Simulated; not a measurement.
# GaGe (quartet): PBE, BLYP, r2SCAN, B97M-V, PBE0, B3LYP, wB97M-V, B2PLYP over vertical spin and charge gaps, def2-QZVPP

Aim: run GaGe (quartet) with these functionals over vertical spin and charge gaps, and hold them against the top wave-function level at the same points.

Method: def2-QZVPP, all electrons in the functionals, frozen cores in the correlation of double hybrids and RPA; program: unnamed code, Gaussian basis.

The runs, in order: PBE, BLYP, r2SCAN, B97M-V, PBE0, B3LYP, wB97M-V, B2PLYP, at charge 0, quartet; charge 0, doublet; charge 0, sextet; charge 1, triplet; charge 1, quintet (not every functional at every point).

10 further runs of the same task are left out: 2 that didn't finish, 8 set aside as unsound or not needed.

## 1. What is computed

The geometry is a PBE0/def2-TZVP stationary point (not a proven minimum). No spin-orbit coupling is included. The filled d shell of Ge, Ga may be among the frozen orbitals whatever the setting's name suggests; the logs give the count.

2 atoms, charge 0, spin multiplicity 4.

Atoms are counted from 1 here; the program's logs count them from 0.

Bond lengths: Ge1–Ga2 2.472 Å.

No dispersion term is added; B97M-V, wB97M-V hold VV10 nonlocal correlation. B3LYP takes the VWN-RPA correlation.

The geometry shown and the zero of energy belong to the point charge 0, quartet. The yardstick, RCCSD(T), and other wave-function levels (R restricted, U unrestricted, valence and pair active spaces) come from earlier runs.

## 2. PBE, charge 0, quartet

in.yaml reads:

```yaml
crystal:
  periodic: [false, false, false]
  atoms:
    - {symbol: Ge, position_ang: [0.000000, 0.000000, 0.000000]}
    - {symbol: Ga, position_ang: [0.000000, 0.000000, 2.472200]}
basis:
  gaussian: {orbitals: "def2-QZVPP.json"}
magnetization: {spin_polarized: true, initial_magnetization: 3}
hamiltonian: {xc: {name: PBE}}
output: {orbitals: {seedname: orbitals}}
```

The run is started by

```sh
dft run in.yaml --threads 1 --pin off --events-out ev --progress --plain --max-ram 2393MiB
```

What it wrote:

```text
Functional definition: PBE
  name "PBE"
  cite "Perdew, Burke & Ernzerhof, Phys. Rev. Lett. 77, 3865 (1996) doi:10.1103/PhysRevLett.77.3865"
  parent pbe
  parameter kappa = 0.804
  parameter beta = 0.06672455060314922
  exchange = pbe_x(kappa = kappa, mu = beta*pi^2/3)
  correlation = pbe_c(beta = beta)
1010 factors; their error is unknown
mean field evaluation 1: about -108880.0572 eV, gradient 2.2e1 eV
mean field evaluation 2: about -108876.1081 eV, gradient 3.8e1 eV
mean field evaluation 4: about -108881.0912 eV, gradient 8.8e-1 eV
mean field evaluation 8: about -108881.0817 eV, gradient 1.1e-1 eV
mean field evaluation 16: about -108881.0817 eV, gradient 4.4e-5 eV
mean field -108881.08174419 eV, -4001.3059518510 hartree, gradient 4.4e-5 eV, S^2 3.751740; 0 other end points of the search recorded, 0 dependent functions left out
reference -108881.08178012 eV, -4001.3059531713 hartree; 33, 30 occupied and 145, 148 virtual orbitals, 1010 factors
Total energy: -108881.08178012 eV, -4001.3059531713 hartree
```

Run time: 5.5 s. Hardware: 1 thread of Arm Neoverse V1, shared host.

From the report: ⟨S²⟩ of the determinant 3.752 (pure quartet: 3.75).

## 3. PBE, charge 0, sextet

Changes to in.yaml since step 2:

```diff
@@ -7,3 +7,3 @@
   gaussian: {orbitals: "def2-QZVPP.json"}
-magnetization: {spin_polarized: true, initial_magnetization: 3}
+magnetization: {spin_polarized: true, initial_magnetization: 5}
 hamiltonian: {xc: {name: PBE}}
```

Launched as before.

What it wrote:

```text
Functional definition: PBE
  name "PBE"
  cite "Perdew, Burke & Ernzerhof, Phys. Rev. Lett. 77, 3865 (1996) doi:10.1103/PhysRevLett.77.3865"
  parent pbe
  parameter kappa = 0.804
  parameter beta = 0.06672455060314922
  exchange = pbe_x(kappa = kappa, mu = beta*pi^2/3)
  correlation = pbe_c(beta = beta)
1010 factors; their error is unknown
mean field evaluation 1: about -108875.0616 eV, gradient 2.3e1 eV
mean field evaluation 2: about -108871.8282 eV, gradient 4.0e1 eV
mean field evaluation 4: about -108876.0575 eV, gradient 1.5e0 eV
mean field evaluation 8: about -108876.0540 eV, gradient 1.2e-1 eV
mean field evaluation 16: about -108876.0199 eV, gradient 2.5e0 eV
mean field -108876.05401954 eV, -4001.1211863780 hartree, gradient 4.2e-5 eV, S^2 8.752122; 1 other end points of the search recorded, 0 dependent functions left out
reference -108876.05405570 eV, -4001.1211877071 hartree; 34, 29 occupied and 144, 149 virtual orbitals, 1010 factors
Total energy: -108876.05405570 eV, -4001.1211877071 hartree
```

Wall time 8 s (1 thread of Arm Neoverse V1, shared host); peak memory 0.35 GiB.

From the report: ⟨S²⟩ of the determinant 8.752 (pure sextet: 8.75).

From charge 0, quartet: +5.028 eV.

## 4. PBE, charge 1, quintet

Changes to in.yaml since step 3:

```diff
@@ -7,3 +7,4 @@
   gaussian: {orbitals: "def2-QZVPP.json"}
-magnetization: {spin_polarized: true, initial_magnetization: 5}
+total_charge: 1
+magnetization: {spin_polarized: true, initial_magnetization: 4}
 hamiltonian: {xc: {name: PBE}}
```

Launched as before.

What it wrote:

```text
Functional definition: PBE
  name "PBE"
  cite "Perdew, Burke & Ernzerhof, Phys. Rev. Lett. 77, 3865 (1996) doi:10.1103/PhysRevLett.77.3865"
  parent pbe
  parameter kappa = 0.804
  parameter beta = 0.06672455060314922
  exchange = pbe_x(kappa = kappa, mu = beta*pi^2/3)
  correlation = pbe_c(beta = beta)
1010 factors; their error is unknown
mean field evaluation 1: about -108867.6448 eV, gradient 2.4e1 eV
mean field evaluation 2: about -108844.0944 eV, gradient 5.9e1 eV
mean field evaluation 4: about -108870.2927 eV, gradient 3.9e0 eV
mean field evaluation 8: about -108870.3762 eV, gradient 2.5e-2 eV
mean field evaluation 16: about -108870.3633 eV, gradient 5.0e-5 eV
mean field -108870.36331987 eV, -4000.9120570225 hartree, gradient 5.0e-5 eV, S^2 6.001671; 0 other end points of the search recorded, 0 dependent functions left out
reference -108870.36336549 eV, -4000.9120586989 hartree; 33, 29 occupied and 145, 149 virtual orbitals, 1010 factors
Total energy: -108870.36336549 eV, -4000.9120586989 hartree
```

It took 6 s on 1 thread of Arm Neoverse V1, shared host.

From the report: ⟨S²⟩ of the determinant 6.002 (pure quintet: 6.00).

From charge 0, quartet: +10.718 eV.

## 5. BLYP, charge 0, quartet

in.yaml reads:

```yaml
crystal:
  periodic: [false, false, false]
  atoms:
    - {symbol: Ge, position_ang: [0.000000, 0.000000, 0.000000]}
    - {symbol: Ga, position_ang: [0.000000, 0.000000, 2.472200]}
basis:
  gaussian: {orbitals: "def2-QZVPP.json"}
magnetization: {spin_polarized: true, initial_magnetization: 3}
hamiltonian: {xc: {name: BLYP}}
```

Launched as before.

What it wrote:

```text
Functional definition: BLYP
  name "BLYP"
  cite "Becke, Phys. Rev. A 38, 3098 (1988) doi:10.1103/PhysRevA.38.3098"
  cite "Lee, Yang & Parr, Phys. Rev. B 37, 785 (1988) doi:10.1103/PhysRevB.37.785"
  parameter beta = 0.0042
  parameter a = 0.04918
  parameter b = 0.132
  parameter c = 0.2533
  parameter d = 0.349
  exchange = b88_x(beta = beta)
  correlation = lyp_c(a = a, b = b, c = c, d = d)
1010 factors; their error is unknown
mean field evaluation 1: about -108900.1851 eV, gradient 2.3e1 eV
mean field evaluation 2: about -108895.3245 eV, gradient 4.1e1 eV
mean field evaluation 4: about -108901.3336 eV, gradient 9.2e-1 eV
mean field evaluation 8: about -108901.3246 eV, gradient 1.1e-1 eV
mean field evaluation 16: about -108901.3246 eV, gradient 3.0e-5 eV
mean field -108901.32456849 eV, -4002.0498619230 hartree, gradient 3.0e-5 eV, S^2 3.751157; 0 other end points of the search recorded, 0 dependent functions left out
reference -108901.32480748 eV, -4002.0498707058 hartree; 33, 30 occupied and 145, 148 virtual orbitals, 1010 factors
Total energy: -108901.32480748 eV, -4002.0498707058 hartree
```

Wall time 6 s (1 thread of Arm Neoverse V1, shared host).

From the report: ⟨S²⟩ of the determinant 3.751 (pure quartet: 3.75).

## 6. BLYP, charge 0, sextet

Changes to in.yaml since step 5:

```diff
@@ -7,3 +7,3 @@
   gaussian: {orbitals: "def2-QZVPP.json"}
-magnetization: {spin_polarized: true, initial_magnetization: 3}
+magnetization: {spin_polarized: true, initial_magnetization: 5}
 hamiltonian: {xc: {name: BLYP}}
```

Launched as before.

What it wrote:

```text
Functional definition: BLYP
  name "BLYP"
  cite "Becke, Phys. Rev. A 38, 3098 (1988) doi:10.1103/PhysRevA.38.3098"
  cite "Lee, Yang & Parr, Phys. Rev. B 37, 785 (1988) doi:10.1103/PhysRevB.37.785"
  parameter beta = 0.0042
  parameter a = 0.04918
  parameter b = 0.132
  parameter c = 0.2533
  parameter d = 0.349
  exchange = b88_x(beta = beta)
  correlation = lyp_c(a = a, b = b, c = c, d = d)
1010 factors; their error is unknown
mean field evaluation 1: about -108894.8007 eV, gradient 2.5e1 eV
mean field evaluation 2: about -108890.8097 eV, gradient 4.4e1 eV
mean field evaluation 4: about -108895.8938 eV, gradient 1.5e0 eV
mean field evaluation 8: about -108895.8903 eV, gradient 1.2e-1 eV
mean field evaluation 16: about -108895.8563 eV, gradient 2.5e0 eV
mean field -108895.89036286 eV, -4001.8501585497 hartree, gradient 3.9e-5 eV, S^2 8.751355; 1 other end points of the search recorded, 0 dependent functions left out
reference -108895.89060031 eV, -4001.8501672755 hartree; 34, 29 occupied and 144, 149 virtual orbitals, 1010 factors
Total energy: -108895.89060031 eV, -4001.8501672755 hartree
```

It took 9 s on 1 thread of Arm Neoverse V1, shared host; peak memory 0.35 GiB.

From the report: ⟨S²⟩ of the determinant 8.751 (pure sextet: 8.75).

From charge 0, quartet: +5.434 eV.

## 7. BLYP, charge 1, quintet

Changes to in.yaml since step 6:

```diff
@@ -7,3 +7,4 @@
   gaussian: {orbitals: "def2-QZVPP.json"}
-magnetization: {spin_polarized: true, initial_magnetization: 5}
+total_charge: 1
+magnetization: {spin_polarized: true, initial_magnetization: 4}
 hamiltonian: {xc: {name: BLYP}}
```

Same command.

What it wrote:

```text
Functional definition: BLYP
  name "BLYP"
  cite "Becke, Phys. Rev. A 38, 3098 (1988) doi:10.1103/PhysRevA.38.3098"
  cite "Lee, Yang & Parr, Phys. Rev. B 37, 785 (1988) doi:10.1103/PhysRevB.37.785"
  parameter beta = 0.0042
  parameter a = 0.04918
  parameter b = 0.132
  parameter c = 0.2533
  parameter d = 0.349
  exchange = b88_x(beta = beta)
  correlation = lyp_c(a = a, b = b, c = c, d = d)
1010 factors; their error is unknown
mean field evaluation 1: about -108887.4909 eV, gradient 2.5e1 eV
mean field evaluation 2: about -108861.6024 eV, gradient 6.2e1 eV
mean field evaluation 4: about -108890.3552 eV, gradient 4.6e0 eV
mean field evaluation 8: about -108890.4695 eV, gradient 1.2e-1 eV
mean field evaluation 16: about -108890.4695 eV, gradient 4.6e-5 eV
mean field -108890.46950423 eV, -4001.6509456692 hartree, gradient 4.6e-5 eV, S^2 6.001058; 0 other end points of the search recorded, 0 dependent functions left out
reference -108890.46976720 eV, -4001.6509553333 hartree; 33, 29 occupied and 145, 149 virtual orbitals, 1010 factors
Total energy: -108890.46976720 eV, -4001.6509553333 hartree
```

It took 6.5 s on 1 thread of Arm Neoverse V1, shared host.

From the report: ⟨S²⟩ of the determinant 6.001 (pure quintet: 6.00).

From charge 0, quartet: +10.855 eV.

## 8. r2SCAN, charge 0, quartet

in.yaml reads:

```yaml
crystal:
  periodic: [false, false, false]
  atoms:
    - {symbol: Ge, position_ang: [0.000000, 0.000000, 0.000000]}
    - {symbol: Ga, position_ang: [0.000000, 0.000000, 2.472200]}
basis:
  gaussian: {orbitals: "def2-QZVPP.json"}
magnetization: {spin_polarized: true, initial_magnetization: 3}
hamiltonian: {xc: {name: r2SCAN}}
```

Same command.

What it wrote:

```text
Functional definition: r2SCAN
  name "r2SCAN"
  cite "Furness, Kaplan, Ning, Perdew & Sun, J. Phys. Chem. Lett. 11, 8208 (2020) doi:10.1021/acs.jpclett.0c02405"
  cite "Furness, Kaplan, Ning, Perdew & Sun, J. Phys. Chem. Lett. 11, 9248 (2020) doi:10.1021/acs.jpclett.0c03077"
  parent r2scan
  parameter k0 = 0.174
  parameter k1 = 0.065
  parameter a1 = 4.9479
  exchange = r2scan_x(k0 = k0, k1 = k1, a1 = a1)
  correlation = r2scan_c
1010 factors; their error is unknown
mean field evaluation 1: about -108895.8907 eV, gradient 1.6e1 eV
mean field evaluation 2: about -108893.7479 eV, gradient 2.7e1 eV
mean field evaluation 4: about -108896.6340 eV, gradient 8.6e-1 eV
mean field evaluation 8: about -108896.6251 eV, gradient 1.3e-1 eV
mean field evaluation 16: about -108896.6251 eV, gradient 3.1e-5 eV
mean field -108896.62506855 eV, -4001.8771584858 hartree, gradient 3.1e-5 eV, S^2 3.754844; 0 other end points of the search recorded, 0 dependent functions left out
reference -108896.62508608 eV, -4001.8771591299 hartree; 33, 30 occupied and 145, 148 virtual orbitals, 1010 factors
Total energy: -108896.62508608 eV, -4001.8771591299 hartree
```

Run time: 13 s. Hardware: 1 thread of Arm Neoverse V1, shared host; peak memory 0.27 GiB.

From the report: ⟨S²⟩ of the determinant 3.755 (pure quartet: 3.75).

## 9. r2SCAN, charge 0, sextet

Changes to in.yaml since step 8:

```diff
@@ -7,3 +7,3 @@
   gaussian: {orbitals: "def2-QZVPP.json"}
-magnetization: {spin_polarized: true, initial_magnetization: 3}
+magnetization: {spin_polarized: true, initial_magnetization: 5}
 hamiltonian: {xc: {name: r2SCAN}}
```

The command is unchanged.

What it wrote:

```text
Functional definition: r2SCAN
  name "r2SCAN"
  cite "Furness, Kaplan, Ning, Perdew & Sun, J. Phys. Chem. Lett. 11, 8208 (2020) doi:10.1021/acs.jpclett.0c02405"
  cite "Furness, Kaplan, Ning, Perdew & Sun, J. Phys. Chem. Lett. 11, 9248 (2020) doi:10.1021/acs.jpclett.0c03077"
  parent r2scan
  parameter k0 = 0.174
  parameter k1 = 0.065
  parameter a1 = 4.9479
  exchange = r2scan_x(k0 = k0, k1 = k1, a1 = a1)
  correlation = r2scan_c
1010 factors; their error is unknown
mean field evaluation 1: about -108891.3565 eV, gradient 1.7e1 eV
mean field evaluation 2: about -108890.2431 eV, gradient 2.6e1 eV
mean field evaluation 4: about -108892.0286 eV, gradient 9.9e-1 eV
mean field evaluation 8: about -108892.0212 eV, gradient 2.3e-2 eV
mean field evaluation 16: about -108891.9714 eV, gradient 2.7e0 eV
mean field -108892.02121023 eV, -4001.7079698131 hartree, gradient 8.2e-5 eV, S^2 8.754102; 1 other end points of the search recorded, 0 dependent functions left out
reference -108892.02122733 eV, -4001.7079704412 hartree; 34, 29 occupied and 144, 149 virtual orbitals, 1010 factors
Total energy: -108892.02122733 eV, -4001.7079704412 hartree
```

Run time: 19 s. Hardware: 1 thread of Arm Neoverse V1, shared host; peak memory 0.38 GiB.

From the report: ⟨S²⟩ of the determinant 8.754 (pure sextet: 8.75).

From charge 0, quartet: +4.604 eV.

## 10. r2SCAN, charge 1, quintet

Changes to in.yaml since step 9:

```diff
@@ -7,3 +7,4 @@
   gaussian: {orbitals: "def2-QZVPP.json"}
-magnetization: {spin_polarized: true, initial_magnetization: 5}
+total_charge: 1
+magnetization: {spin_polarized: true, initial_magnetization: 4}
 hamiltonian: {xc: {name: r2SCAN}}
```

Launched as before.

What it wrote:

```text
Functional definition: r2SCAN
  name "r2SCAN"
  cite "Furness, Kaplan, Ning, Perdew & Sun, J. Phys. Chem. Lett. 11, 8208 (2020) doi:10.1021/acs.jpclett.0c02405"
  cite "Furness, Kaplan, Ning, Perdew & Sun, J. Phys. Chem. Lett. 11, 9248 (2020) doi:10.1021/acs.jpclett.0c03077"
  parent r2scan
  parameter k0 = 0.174
  parameter k1 = 0.065
  parameter a1 = 4.9479
  exchange = r2scan_x(k0 = k0, k1 = k1, a1 = a1)
  correlation = r2scan_c
1010 factors; their error is unknown
mean field evaluation 1: about -108883.9583 eV, gradient 2.0e1 eV
mean field evaluation 2: about -108866.4934 eV, gradient 5.1e1 eV
mean field evaluation 4: about -108886.1141 eV, gradient 3.2e0 eV
mean field evaluation 8: about -108886.1695 eV, gradient 3.8e-2 eV
mean field evaluation 16: about -108886.1570 eV, gradient 4.4e-5 eV
mean field -108886.15698864 eV, -4001.4924636443 hartree, gradient 4.4e-5 eV, S^2 6.003157; 0 other end points of the search recorded, 0 dependent functions left out
reference -108886.15700783 eV, -4001.4924643498 hartree; 33, 29 occupied and 145, 149 virtual orbitals, 1010 factors
Total energy: -108886.15700783 eV, -4001.4924643498 hartree
```

Wall time 15 s (1 thread of Arm Neoverse V1, shared host); peak memory 0.27 GiB.

From the report: ⟨S²⟩ of the determinant 6.003 (pure quintet: 6.00).

From charge 0, quartet: +10.468 eV.

## 11. B97M-V, charge 0, quartet

in.yaml reads:

```yaml
crystal:
  periodic: [false, false, false]
  atoms:
    - {symbol: Ge, position_ang: [0.000000, 0.000000, 0.000000]}
    - {symbol: Ga, position_ang: [0.000000, 0.000000, 2.472200]}
basis:
  gaussian: {orbitals: "def2-QZVPP.json"}
magnetization: {spin_polarized: true, initial_magnetization: 3}
hamiltonian: {xc: {name: B97M-V}}
```

Same command.

What it wrote, cut to the lines that bear on the results:

```text
Functional definition: B97M-V
  name "B97M-V"
  cite "Mardirossian & Head-Gordon, J. Chem. Phys. 142, 074111 (2015) doi:10.1063/1.4907719"
  cite "Becke, J. Chem. Phys. 107, 8554 (1997) doi:10.1063/1.475007"
  cite "Vydrov & Van Voorhis, J. Chem. Phys. 133, 244103 (2010) doi:10.1063/1.3521275"
  # Of w^i u^j: cxij and so on, Table III.
[...]
  gx(w, u) = cx00 + cx01*u + cx02*u^2 + (cx10 + cx11*u)*w
  gss(w, u) = css00 + css02*u^2 + css10*w + (css32*w^3 + css42*w^4)*u^2
  gos(w, u) = cos00 + cos01*u + cos03*u^3 + cos10*w + cos32*w^3*u^2
[...]
      + integral(e_c_pw_mod_opposite_spin*gos(b97_w_opposite, b97_u_opposite)) + vv10(b, c)
1010 factors; their error is unknown
[...]
mean field -108876.20888695 eV, -4001.1268776505 hartree, gradient 3.4e-5 eV, S^2 3.753907; 0 other end points of the search recorded, 0 dependent functions left out
reference -108876.20893851 eV, -4001.1268795452 hartree; 33, 30 occupied and 145, 148 virtual orbitals, 1010 factors
Total energy: -108876.20893851 eV, -4001.1268795452 hartree
```

It took 20 s on 1 thread of Arm Neoverse V1, shared host; peak memory 0.33 GiB.

From the report: ⟨S²⟩ of the determinant 3.754 (pure quartet: 3.75).

## 12. B97M-V, charge 0, sextet

Changes to in.yaml since step 11:

```diff
@@ -7,3 +7,3 @@
   gaussian: {orbitals: "def2-QZVPP.json"}
-magnetization: {spin_polarized: true, initial_magnetization: 3}
+magnetization: {spin_polarized: true, initial_magnetization: 5}
 hamiltonian: {xc: {name: B97M-V}}
```

Same command.

What it wrote, cut to the lines that bear on the results:

```text
Functional definition: B97M-V
  name "B97M-V"
  cite "Mardirossian & Head-Gordon, J. Chem. Phys. 142, 074111 (2015) doi:10.1063/1.4907719"
  cite "Becke, J. Chem. Phys. 107, 8554 (1997) doi:10.1063/1.475007"
  cite "Vydrov & Van Voorhis, J. Chem. Phys. 133, 244103 (2010) doi:10.1063/1.3521275"
  # Of w^i u^j: cxij and so on, Table III.
[...]
  gx(w, u) = cx00 + cx01*u + cx02*u^2 + (cx10 + cx11*u)*w
  gss(w, u) = css00 + css02*u^2 + css10*w + (css32*w^3 + css42*w^4)*u^2
  gos(w, u) = cos00 + cos01*u + cos03*u^3 + cos10*w + cos32*w^3*u^2
[...]
      + integral(e_c_pw_mod_opposite_spin*gos(b97_w_opposite, b97_u_opposite)) + vv10(b, c)
1010 factors; their error is unknown
[...]
mean field -108871.11992874 eV, -4000.9398618856 hartree, gradient 4.5e-5 eV, S^2 8.753505; 1 other end points of the search recorded, 0 dependent functions left out
reference -108871.11998002 eV, -4000.9398637702 hartree; 34, 29 occupied and 144, 149 virtual orbitals, 1010 factors
Total energy: -108871.11998002 eV, -4000.9398637702 hartree
```

It took 30 s on 1 thread of Arm Neoverse V1, shared host; peak memory 0.45 GiB.

From the report: ⟨S²⟩ of the determinant 8.754 (pure sextet: 8.75).

From charge 0, quartet: +5.089 eV.

## 13. B97M-V, charge 1, quintet

Changes to in.yaml since step 12:

```diff
@@ -7,3 +7,4 @@
   gaussian: {orbitals: "def2-QZVPP.json"}
-magnetization: {spin_polarized: true, initial_magnetization: 5}
+total_charge: 1
+magnetization: {spin_polarized: true, initial_magnetization: 4}
 hamiltonian: {xc: {name: B97M-V}}
```

Launched as before.

What it wrote, cut to the lines that bear on the results:

```text
Functional definition: B97M-V
  name "B97M-V"
  cite "Mardirossian & Head-Gordon, J. Chem. Phys. 142, 074111 (2015) doi:10.1063/1.4907719"
  cite "Becke, J. Chem. Phys. 107, 8554 (1997) doi:10.1063/1.475007"
  cite "Vydrov & Van Voorhis, J. Chem. Phys. 133, 244103 (2010) doi:10.1063/1.3521275"
  # Of w^i u^j: cxij and so on, Table III.
[...]
  gx(w, u) = cx00 + cx01*u + cx02*u^2 + (cx10 + cx11*u)*w
  gss(w, u) = css00 + css02*u^2 + css10*w + (css32*w^3 + css42*w^4)*u^2
  gos(w, u) = cos00 + cos01*u + cos03*u^3 + cos10*w + cos32*w^3*u^2
[...]
      + integral(e_c_pw_mod_opposite_spin*gos(b97_w_opposite, b97_u_opposite)) + vv10(b, c)
1010 factors; their error is unknown
[...]
mean field -108865.53019873 eV, -4000.7344430966 hartree, gradient 2.5e-5 eV, S^2 6.002715; 0 other end points of the search recorded, 0 dependent functions left out
reference -108865.53026195 eV, -4000.7344454198 hartree; 33, 29 occupied and 145, 149 virtual orbitals, 1010 factors
Total energy: -108865.53026195 eV, -4000.7344454198 hartree
```

Wall time 20 s (1 thread of Arm Neoverse V1, shared host); peak memory 0.33 GiB.

From the report: ⟨S²⟩ of the determinant 6.003 (pure quintet: 6.00).

From charge 0, quartet: +10.679 eV.

## 14. PBE0, charge 0, quartet

in.yaml reads:

```yaml
crystal:
  periodic: [false, false, false]
  atoms:
    - {symbol: Ge, position_ang: [0.000000, 0.000000, 0.000000]}
    - {symbol: Ga, position_ang: [0.000000, 0.000000, 2.472200]}
basis:
  gaussian: {orbitals: "def2-QZVPP.json"}
magnetization: {spin_polarized: true, initial_magnetization: 3}
hamiltonian: {xc: {name: PBE0}}
output: {orbitals: {seedname: orbitals}}
```

Launched as before.

What it wrote:

```text
Functional definition: PBE0
  name "PBE0"
  cite "Adamo & Barone, J. Chem. Phys. 110, 6158 (1999) doi:10.1063/1.478522"
  cite "Perdew, Burke & Ernzerhof, Phys. Rev. Lett. 77, 3865 (1996) doi:10.1103/PhysRevLett.77.3865"
  parent pbe
  parameter a = 0.25
  parameter kappa = 0.804
  parameter beta = 0.06672455060314922
  exchange = (1 - a)*pbe_x(kappa = kappa, mu = beta*pi^2/3) + a*exact_x
  correlation = pbe_c(beta = beta)
1124 factors; their error is unknown
mean field evaluation 1: about -108882.3902 eV, gradient 1.3e1 eV
mean field evaluation 2: about -108881.8723 eV, gradient 1.8e1 eV
mean field evaluation 4: about -108882.9552 eV, gradient 5.0e-1 eV
mean field evaluation 8: about -108882.9553 eV, gradient 1.5e-2 eV
mean field evaluation 16: about -108883.2506 eV, gradient 2.2e-4 eV
mean field -108883.25059657 eV, -4001.3856557058 hartree, gradient 5.2e-5 eV, S^2 3.753836; 0 other end points of the search recorded, 0 dependent functions left out
reference -108883.25062351 eV, -4001.3856566959 hartree; 33, 30 occupied and 145, 148 virtual orbitals, 1124 factors
Total energy: -108883.25062351 eV, -4001.3856566959 hartree
```

It took 11 s on 1 thread of Arm Neoverse V1, shared host; peak memory 0.5 GiB.

From the report: ⟨S²⟩ of the determinant 3.754 (pure quartet: 3.75).

[end of part 1 of 2]
